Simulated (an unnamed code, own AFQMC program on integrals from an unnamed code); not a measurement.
# CHGe (doublet): AFQMC on the coupled-cluster ladder at scale of all distances = 1.974, cc-pVDZ, part 2 of 2

unnamed code, Gaussian basis, and an in-house AFQMC program on its integrals; all values are calculated; cc-pVDZ, frozen cores.

## (9) CCSDT(Q) on UHF

in.yaml

```yaml
crystal:
  periodic: [false, false, false]
  atoms:
    - {symbol: Ge, position_ang: [0.000000, 0.000000, 0.158443]}
    - {symbol: C, position_ang: [0.000000, 0.000000, -3.359434]}
    - {symbol: H, position_ang: [0.000000, 0.000000, 3.200991]}
basis:
  gaussian: {orbitals: cc-pVDZ}
magnetization: {spin_polarized: true, initial_magnetization: 1}
correlation: {method: ccsdt_q, electrons: outside_noble_gas}
```

Run with:

```console
$ dft run in.yaml --threads 1 --pin off --events-out ev --progress --plain --max-ram 1382MiB
```

Standard output, shortened:

```text
Functional definition: HF
  name "HF"
  cite "Fock, Z. Phys. 61, 126 (1930) doi:10.1007/BF01340294"
  parent pbe
[...]
837 factors; integrals over basis functions are off by at most 1.3e-7 eV
[...]
mean field -57510.74271010 eV, -2113.4808124146 hartree, gradient 8.3e-6 eV, S^2 2.676301; 89 other end points of the search recorded, 0 dependent functions left out
determinant -57510.74271010 eV, -2113.4808124146 hartree, with singles and doubles -57514.38826922 eV, -2113.6147842413 hartree
determinant -57510.71715855 eV, -2113.4798734126 hartree, with singles and doubles -57514.39457789 eV, -2113.6150160806 hartree
determinant -57510.70791623 eV, -2113.4795337635 hartree, with singles and doubles -57514.26509038 eV, -2113.6102575025 hartree
determinant -57510.69897509 eV, -2113.4792051825 hartree, with singles and doubles -57514.37902495 eV, -2113.6144445208 hartree
[...]
determinant -57510.09372440 eV, -2113.4569626301 hartree, with singles and doubles -57513.98010024 eV, -2113.5997843080 hartree
determinant -57509.08158480 eV, -2113.4197671858 hartree, with singles and doubles -57514.29463934 eV, -2113.6113434066 hartree
determinant -57505.11832848 eV, -2113.2741202025 hartree, with singles and doubles -57511.45108650 eV, -2113.5068447673 hartree
15 core orbitals not correlated: weight in the atoms' cores, before any rotation towards them, 1.000 or more for the frozen orbitals, at most 0.000 for the correlated occupied ones
reference -57510.74271010 eV, -2113.4808124146 hartree; 5, 4 occupied and 26, 27 virtual orbitals, 837 factors
second order -2.58669479 eV of doubles, -0.00000000 eV of singles
cycle   1  -3.27678139 eV  change   -6.9e-1 eV  update   7.3e-2
[...]
cycle  90  -3.87460756 eV  change   -8.2e-8 eV  update   9.5e-7
perturbative correction -0.01111300 eV, -0.0004083951 hartree
Total energy: -57514.62843065 eV, -2113.6236100110 hartree
```

It took 52 s on 1 thread of Intel Xeon 6975P-C (Granite Rapids), shared host.

From the report: ⟨S²⟩ of the determinant 2.676 (pure doublet: 0.75); correlation -3.8857 eV; T1 0.068; largest double amplitude 0.27. The determinant is far from a pure spin state, so its energy mixes those of several spin states (harmless only where they are near-degenerate, as at dissociation).

## (10) Phaseless AFQMC, CISD trial on UHF

It reads the integrals that the CCSD(T) run on this determinant wrote.

Run with:

```console
$ afqmc ham --method phaseless --trial cisd --walkers 60 --populations 1 --least-time 40 --time-step 0.005 --steps-per-block 50 --equilibration-blocks 40 --max-blocks 300 --target-error 0.00072 --factor-cut 1e-05 --start spin_pure --seed 4367 --release-times 0.24,0.51,0.99,1.62,2.4 --release-step 0.03 --release-every 4 --taylor-order 6
```

Standard output:

```text
orbitals 31  electrons 5 4  factors 184 of 506
reference energy -2113.48081167 Eh
CCSD correlation -0.13548164 Eh in 25 cycles, weight of the determinant in the CISD state 0.8441
energy of the start -2113.592359 Eh
 block  time / (1/Eh)  mean weight  energy / Eh
     1     0.250  1.0006  -2113.599909
     2     0.500  1.0006  -2113.606986
     3     0.750  1.0000  -2113.613141
     4     1.000  1.0002  -2113.612480
     5     1.250  0.9999  -2113.614634
     6     1.500  1.0008  -2113.616735
     7     1.750  1.0003  -2113.618108
     8     2.000  1.0011  -2113.621510
     9     2.250  0.9997  -2113.624586
    10     2.500  1.0011  -2113.626045
    11     2.750  1.0003  -2113.629085
    16     4.000  0.9979  -2113.621348
    21     5.250  1.0005  -2113.623956
    26     6.500  0.9999  -2113.624231
    31     7.750  1.0003  -2113.631530
    36     9.000  1.0001  -2113.628634
    41    10.250  0.9979  -2113.621490
    46    11.500  1.0012  -2113.619808
    51    12.750  0.9993  -2113.615902
    56    14.000  0.9996  -2113.622279
    61    15.250  0.9989  -2113.622272
    66    16.500  1.0003  -2113.618842
    71    17.750  0.9997  -2113.621388
    76    19.000  1.0009  -2113.623345
    81    20.250  1.0000  -2113.625799
    86    21.500  1.0032  -2113.620898
    91    22.750  0.9981  -2113.619451
    96    24.000  1.0001  -2113.618865
   101    25.250  1.0033  -2113.621139
   106    26.500  1.0005  -2113.620778
   111    27.750  1.0001  -2113.616833
   116    29.000  1.0010  -2113.623473
   121    30.250  0.9993  -2113.623933
   126    31.500  1.0031  -2113.618274
   131    32.750  0.9999  -2113.614766
   136    34.000  1.0005  -2113.620622
   141    35.250  1.0011  -2113.619652
   146    36.500  1.0023  -2113.623202
   151    37.750  1.0008  -2113.621616
   156    39.000  0.9990  -2113.619005
   161    40.250  1.0006  -2113.617896
   166    41.500  0.9987  -2113.617505
   171    42.750  1.0026  -2113.620474
   176    44.000  1.0017  -2113.618266
   181    45.250  1.0009  -2113.623353
   186    46.500  0.9992  -2113.617512
   191    47.750  1.0010  -2113.624967
   196    49.000  1.0008  -2113.623106
blocks merged  error / Eh  count
     1  0.000243  160
     2  0.000298  80
     4  0.000359  40
     8  0.000380  20
    16  0.000341  10
released: time / (1/Eh)  energy / Eh  error  mean overlap
  0.24  -2113.621647  0.000580  0.9954
  0.51  -2113.621781  0.000628  0.9953
  0.99  -2113.621889  0.000655  1.0063
  1.62  -2113.622864  0.000783  1.0051
  2.40  -2113.623469  0.000781  1.0225
energy -2113.620410 +/- 0.000380 Eh
```

Energy -57514.5413 ± 0.0103 eV. Caveats: constraint bias not in the error.

## (11) Phaseless AFQMC, single-determinant trial on UHF

It reads the integrals that the CCSD(T) run on this determinant wrote.

Run with:

```console
$ afqmc ham --method phaseless --trial hf --walkers 120 --populations 1 --least-time 40 --time-step 0.005 --steps-per-block 20 --equilibration-blocks 160 --max-blocks 600 --target-error 0.00216 --factor-cut 1e-05 --start spin_pure --seed 3158 --taylor-order 6
```

Standard output:

```text
orbitals 31  electrons 5 4  factors 184 of 506
reference energy -2113.48081167 Eh
CCSD correlation -0.13548164 Eh in 25 cycles, weight of the determinant in the CISD state 0.8441
energy of the start -2113.488118 Eh
 block  time / (1/Eh)  mean weight  energy / Eh
     1     0.100  0.9998  -2113.509129
     2     0.200  1.0016  -2113.524915
     3     0.300  1.0001  -2113.537286
     4     0.400  1.0001  -2113.549899
     5     0.500  0.9994  -2113.559610
     6     0.600  1.0009  -2113.574060
     7     0.700  1.0009  -2113.583671
     8     0.800  1.0026  -2113.592792
     9     0.900  0.9988  -2113.593865
    10     1.000  1.0008  -2113.598560
    15     1.500  1.0010  -2113.616514
    29     2.900  0.9989  -2113.621703
    43     4.300  0.9995  -2113.619612
    57     5.700  1.0005  -2113.626997
    71     7.100  1.0011  -2113.632996
    85     8.500  0.9998  -2113.630421
    99     9.900  0.9920  -2113.624826
   113    11.300  1.0002  -2113.624307
   127    12.700  1.0005  -2113.616430
   141    14.100  1.0002  -2113.627869
   155    15.500  0.9992  -2113.620246
   169    16.900  1.0007  -2113.612350
   183    18.300  0.9999  -2113.609379
   197    19.700  1.0005  -2113.625566
   211    21.100  1.0018  -2113.629728
   225    22.500  1.0009  -2113.619016
   239    23.900  1.0008  -2113.611423
   253    25.300  1.0010  -2113.613513
   267    26.700  0.9995  -2113.609638
   281    28.100  1.0031  -2113.624972
   295    29.500  1.0005  -2113.614805
   309    30.900  1.0007  -2113.633265
   323    32.300  1.0002  -2113.623901
   337    33.700  0.9986  -2113.614177
   351    35.100  1.0001  -2113.614075
   365    36.500  1.0024  -2113.589405
   379    37.900  0.9991  -2113.623658
   393    39.300  1.0002  -2113.629929
   407    40.700  0.9986  -2113.617731
   421    42.100  1.0007  -2113.642708
   435    43.500  1.0010  -2113.626390
   449    44.900  1.0029  -2113.609039
   463    46.300  0.9994  -2113.615451
   477    47.700  0.9984  -2113.624733
   491    49.100  0.9904  -2113.617248
   505    50.500  0.9978  -2113.615763
   519    51.900  1.0016  -2113.619288
   533    53.300  0.9964  -2113.613322
   547    54.700  0.9993  -2113.607679
blocks merged  error / Eh  count
     1  0.000535  400
     2  0.000697  200
     4  0.000891  100
     8  0.001114  50
    16  0.001366  25
    32  0.001633  12
energy -2113.619424 +/- 0.001366 Eh
```

Energy -57514.5145 ± 0.0372 eV. Caveats: constraint bias not in the error.

## (12) Phaseless AFQMC, CISD trial on UHF (settings varied)

It reads the integrals that the CCSD(T) run on this determinant wrote.

Run with:

```console
$ afqmc ham --method phaseless --trial cisd --walkers 10 --populations 1 --least-time 40 --time-step 0.01 --steps-per-block 50 --equilibration-blocks 20 --max-blocks 120 --target-error 0.00144 --factor-cut 1e-05 --start determinant --seed 8362 --taylor-order 4
```

Standard output:

```text
orbitals 31  electrons 5 4  factors 184 of 506
reference energy -2113.48081167 Eh
CCSD correlation -0.13548164 Eh in 25 cycles, weight of the determinant in the CISD state 0.8441
energy of the start -2113.616293 Eh
 block  time / (1/Eh)  mean weight  energy / Eh
     1     0.500  0.9956  -2113.615219
     2     1.000  0.9975  -2113.616650
     3     1.500  1.0025  -2113.615496
     4     2.000  0.9969  -2113.616359
     5     2.500  1.0084  -2113.617068
     6     3.000  0.9972  -2113.618016
     7     3.500  0.9999  -2113.617673
     8     4.000  1.0031  -2113.615955
     9     4.500  1.0022  -2113.617392
    10     5.000  0.9974  -2113.617041
    11     5.500  0.9976  -2113.617051
    13     6.500  0.9958  -2113.620488
    15     7.500  1.0109  -2113.614949
    17     8.500  1.0004  -2113.617193
    19     9.500  0.9984  -2113.616868
    21    10.500  1.0021  -2113.620274
    23    11.500  1.0025  -2113.615846
    25    12.500  0.9963  -2113.616577
    27    13.500  0.9977  -2113.616983
    29    14.500  0.9957  -2113.621045
    31    15.500  0.9982  -2113.611854
    33    16.500  1.0003  -2113.616455
    35    17.500  0.9887  -2113.617861
    37    18.500  1.0049  -2113.617677
    39    19.500  0.9980  -2113.618407
    41    20.500  0.9984  -2113.611126
    43    21.500  0.9810  -2113.620438
    45    22.500  1.0038  -2113.619683
    47    23.500  1.0005  -2113.626512
    49    24.500  0.9971  -2113.630801
    51    25.500  0.9991  -2113.613869
    53    26.500  1.0009  -2113.616505
    55    27.500  0.9968  -2113.615141
    57    28.500  1.0022  -2113.624751
    59    29.500  0.9973  -2113.629158
    61    30.500  1.0156  -2113.617950
    63    31.500  1.0067  -2113.619550
    65    32.500  1.0069  -2113.624534
    67    33.500  0.9974  -2113.617249
    69    34.500  1.0016  -2113.616948
    71    35.500  0.9947  -2113.608979
    73    36.500  1.0028  -2113.616127
    75    37.500  1.0014  -2113.623213
    77    38.500  0.9898  -2113.613210
    79    39.500  0.9948  -2113.620647
    81    40.500  0.9914  -2113.611269
    83    41.500  1.0021  -2113.617420
    85    42.500  1.0115  -2113.616773
    87    43.500  1.0080  -2113.618806
    89    44.500  0.9882  -2113.595213
    91    45.500  0.9983  -2113.644341
    93    46.500  0.9982  -2113.623521
    95    47.500  0.9877  -2113.617620
    97    48.500  0.9959  -2113.614818
    99    49.500  1.0067  -2113.620447
blocks merged  error / Eh  count
     1  0.000729  80
     2  0.000883  40
     4  0.000664  20
     8  0.000699  10
energy -2113.618840 +/- 0.000883 Eh
```

Energy -57514.4986 ± 0.0240 eV. Caveats: constraint bias not in the error.

## (13) All levels side by side

On the UHF determinant, counted from CCSDT(Q) (a yardstick, not exact):

| level | energy (eV) | from CCSDT(Q) (meV) | statistical error (meV) |
| --- | --- | --- | --- |
| HF | -57510.7427 | +3885.7 |  |
| MP2 | -57513.3294 | +1299.1 |  |
| CCSD | -57514.4293 | +199.1 |  |
| CCSD(T) | -57514.5102 | +118.3 |  |
| CCSDT(Q) | -57514.6284 | 0.0 |  |
| Phaseless AFQMC, CISD trial, step 0.005, 60 walkers | -57514.5413 | +87.1 | 10.3 |
| Phaseless AFQMC, single-determinant trial, step 0.005, 120 walkers | -57514.5145 | +113.9 | 37.2 |
| Phaseless AFQMC, CISD trial, step 0.01, 10 walkers | -57514.4986 | +129.8 | 24.0 |

The functionals' totals stand on their own zeros and serve differences with other points: PBE -57549.019 eV; r2SCAN -57558.143 eV; PBE0 -57550.558 eV; B3LYP -57560.608 eV; wB97M-V -57555.495 eV; B2PLYP -57546.796 eV.

## (14) Results

The summary covers parts 1 to 2.

```
                                                      quantity              value
                                  CCSD(T) on UHF from CCSDT(Q)         +118.3 meV
              Phaseless AFQMC, CISD trial on UHF from CCSDT(Q)   +87.1 ± 10.3 meV
Phaseless AFQMC, single-determinant trial on UHF from CCSDT(Q)  +113.9 ± 37.2 meV
```

What this shows: On UHF the phaseless walk with the CISD trial lies +87.1 meV from CCSDT(Q), 8 times its error bar. Error bars are statistical and leave out the constraint, the time step and what remains of the start.
